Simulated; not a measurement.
The system is PrCoP.

```
Pr Co P
1.0
     3.89473    0.00000    0.00000
     0.00000    3.89473    0.00000
     0.00000    0.00000    7.68760
Pr Co P
2 2 2
Direct
  0.50546 0.00613 0.69886
  0.98451 0.50467 0.29809
  0.49584 0.48211 0.00258
  0.00246 0.99642 0.00378
  0.49444 0.00322 0.15821
  0.99985 0.49838 0.84314
```

The cell comes from a database or a generator and needn't be the stable form of this composition.

The cell isn't the ideal one: atoms moved at random, drawn with an rms of 0.05 Å.

Below is the output of the program for this cell. Logs are shortened: lines on timing, memory, paths and dates and some standing lists are left out, and cuts for length are marked.

```text
Warning: where an SCF of this run starts from atoms to list the orders of its open shells, Pr (sites 0, 1, from 0) starts with 2.02 μB on its 4f shell, in the place of the 2.00 μB that the deck gives it: an open f shell starts with all that it can hold by Hund's first rule. To start from spheres of the given moment, type scf.initial_density.shell_occupations: []
Warning: RAYON_NUM_THREADS=2 ignored (pool sized by the plan → 2); use --threads N
band count auto-derived: 52 (N_el = 70.0; filled up to band 35; 47 by the electrons, moments and atoms)
Engine: dft, aarch64-unknown-linux-gnu
Pseudopotentials: kind: paw
Pseudopotential: Pr, paw, valence charge 13, recommended cutoff 420 eV (normal), Pr.paw
Pseudopotential: Co, paw, valence charge 17, recommended cutoff 420 eV (normal), Co.paw
Pseudopotential: P, paw, valence charge 5, recommended cutoff 420 eV (normal), P.paw
Functional definition: PBE
  parameter kappa = 0.804
  parameter beta = 0.06672455060314922
  exchange = pbe_x(kappa = kappa, mu = beta*pi^2/3)
  correlation = pbe_c(beta = beta)
Crystal: 6 atoms, lattice volume = 116.612 Å³
Basis set: ecut = 420 eV, 2313 PW (Γ), exchange–correlation on 54×54×108 points (8 copies of the dense FFT grid, shifted against one another)
Bands: 52, of which v1, the nominal top of the filled ones, is band 35 counted from 1 (34 counted from 0)
Symmetry: 1 space group operations
Space group: P1 (ITA 1), of the structure as read, at distance tolerance 4.9e-5 Å
Magnetic group: BNS 1.1 (UNI 1), of the structure as read, at distance tolerance 4.9e-5 Å
[... 103 lines left out ...]
  E_paw        = -15461.148121  (= ΣΔE_a)
  E_vpaw       = -1002.237001  (= ΣTr[D̂ρ^β])
  E_aug_tail   = 0.000184  (compensation charges beyond the density's cutoff)
  E_ewald      = -5303.705001
  E_smearing   = -0.098355  (= −TS)
  E_closure    = -0.000000  (closes the sum)
  Σ components = -25638.455881   (vs F -25638.455881, Δ=0.00e0)
--- Forces (eV/Å), atoms counted from 1 ---
  atom   1  Pr    -0.14148984    -0.22328582     0.08039748
  atom   2  Pr     0.25621535    -0.06016458     0.15762668
  atom   3  Co     0.08419064     0.71776843    -0.22616309
  atom   4  Co    -0.22820374    -0.07335120    -0.22671299
  atom   5  P      0.05717131    -0.44208979     0.12020469
  atom   6  P     -0.02788814     0.08111242     0.09466441
  max |Σ_I F_I| component: 1.72e-5 eV/Å
--- Stress (GPa, compression-positive) ---
       -1.214046       0.051511       0.974435
        0.051528      -1.127862      -0.395614
        0.974437      -0.395565      -2.455405
  P = ⅓ Tr σ = -1.5991 GPa (-15.991 kbar)
--- Band table (eV; the first three rows and the last of 198) ---
  k-point 0 ↑: bands = ["-81.0715", "-81.0598", "-44.4683", "-44.4438", "-44.3900", "-44.3738", "-44.3319", "-44.3231", "-22.5899", "-22.5515", "-4.9364", "-4.6105", "-4.5143", "-4.5119", "-4.4450", "-4.4433", "1.3086", "2.6408", "7.9083", "8.9456", "9.4169", "9.4357", "9.9450", "9.9523", "10.8978", "10.9248", "12.0364", "12.4921", "12.5105", "12.5710", "12.7001", "12.8017", "12.9274", "12.9611", "12.9850", "13.1375", "13.2103", "13.2288", "13.4331", "13.8182", "13.8255", "13.9086", "13.9148", "13.9314", "14.0168", "14.1047", "14.1106", "14.1168", "14.1243", "15.6650", "15.6871", "16.6435"]
  k-point 1 ↑: bands = ["-81.0714", "-81.0597", "-44.4683", "-44.4437", "-44.3900", "-44.3738", "-44.3319", "-44.3231", "-22.5892", "-22.5522", "-4.8982", "-4.6554", "-4.5144", "-4.5119", "-4.4450", "-4.4432", "1.3585", "2.6139", "7.8925", "8.7234", "9.4145", "9.4332", "9.9437", "9.9509", "10.8980", "10.9791", "12.2634", "12.3815", "12.5056", "12.5301", "12.6209", "12.7870", "12.9853", "13.0012", "13.0100", "13.1958", "13.1994", "13.3812", "13.5611", "13.7828", "13.7864", "13.9245", "13.9729", "13.9751", "14.0094", "14.0796", "14.1670", "14.1691", "14.2734", "15.6688", "15.6944", "16.3157"]
  k-point 2 ↑: bands = ["-81.0715", "-81.0597", "-44.4683", "-44.4438", "-44.3900", "-44.3738", "-44.3319", "-44.3231", "-22.5886", "-22.5529", "-4.8348", "-4.7254", "-4.5144", "-4.5120", "-4.4449", "-4.4431", "1.4115", "2.5838", "7.8952", "8.5071", "9.4121", "9.4305", "9.9425", "9.9496", "10.8980", "11.0432", "12.2123", "12.3902", "12.5240", "12.5443", "12.6862", "12.7839", "13.0173", "13.0321", "13.0341", "13.1807", "13.1844", "13.3492", "13.7586", "13.7614", "13.8693", "13.9253", "14.0003", "14.0228", "14.0234", "14.0642", "14.1880", "14.3523", "14.4134", "15.6707", "15.7010", "16.0674"]
  k-point 98 ↓: bands = ["-82.1355", "-82.1322", "-45.5010", "-45.4900", "-45.4726", "-45.4588", "-45.3343", "-45.3278", "-21.5469", "-21.5296", "-4.2669", "-4.2446", "-3.8870", "-3.8312", "-3.7254", "-3.7151", "2.4095", "2.7209", "7.9451", "7.9679", "9.2233", "9.2792", "9.5164", "9.6888", "10.5257", "10.8293", "11.2084", "11.2571", "11.3524", "11.4345", "12.2799", "12.3597", "13.2111", "13.3439", "14.1785", "14.2753", "14.6063", "14.6265", "14.6887", "14.7344", "14.7636", "14.7919", "14.8703", "14.9148", "15.1584", "15.2296", "15.2993", "15.3297", "15.3873", "15.4204", "15.7800", "16.1000"]
```

What input gives this log?

Single point with PBE, collinear spin, ferromagnetic start. The files as run (others can give the same):

input.yaml
```yaml
crystal:
  lattice:
    - [3.894728, 0.0, 0.0]
    - [0.0, 3.894728, 0.0]
    - [0.0, 0.0, 7.6876]
  atoms:
    - { symbol: Pr, position: [0.505456, 0.006134, 0.698857], spin: 2.0 }
    - { symbol: Pr, position: [-0.015493, 0.504665, 0.298091], spin: 2.0 }
    - { symbol: Co, position: [0.495844, 0.482112, 0.002578], spin: 2.0 }
    - { symbol: Co, position: [0.002463, -0.003582, 0.003781], spin: 2.0 }
    - { symbol: P, position: [0.494444, 0.003224, 0.158205] }
    - { symbol: P, position: [-0.00015, 0.49838, 0.843142] }
hamiltonian:
  xc: pbe
  pseudopotentials: { kind: paw }
magnetization:
  spin_polarized: true
kpoints:
  mp_grid: { grid: [7, 7, 4] }
scf:
  occupations: { method: fermi_dirac, width: 0.05 }
output:
  forces: true
  stress: true
  eigenvalues: true
```

Potentials or basis: built-in PAW.
Launch:
```sh
$ dft run input.yaml --threads 2 --pin off --max-ram 5120MiB --backend cpu --events-out ev --progress --plain --runs-dir out
```

Caveat: the magnetic or orbital state may not be the lowest; spin-orbit coupling is left out, which moves the levels of the heavy elements; without U or exact exchange the f levels are misplaced, which can shift volumes; the starting moments weren't kept.

Run time: the PBE single point behind this (6 atoms in its input) took 9.3 min on 2 threads of Arm Neoverse V1, with a peak memory of 1.4 GiB. The host was shared, and the program was a development build.
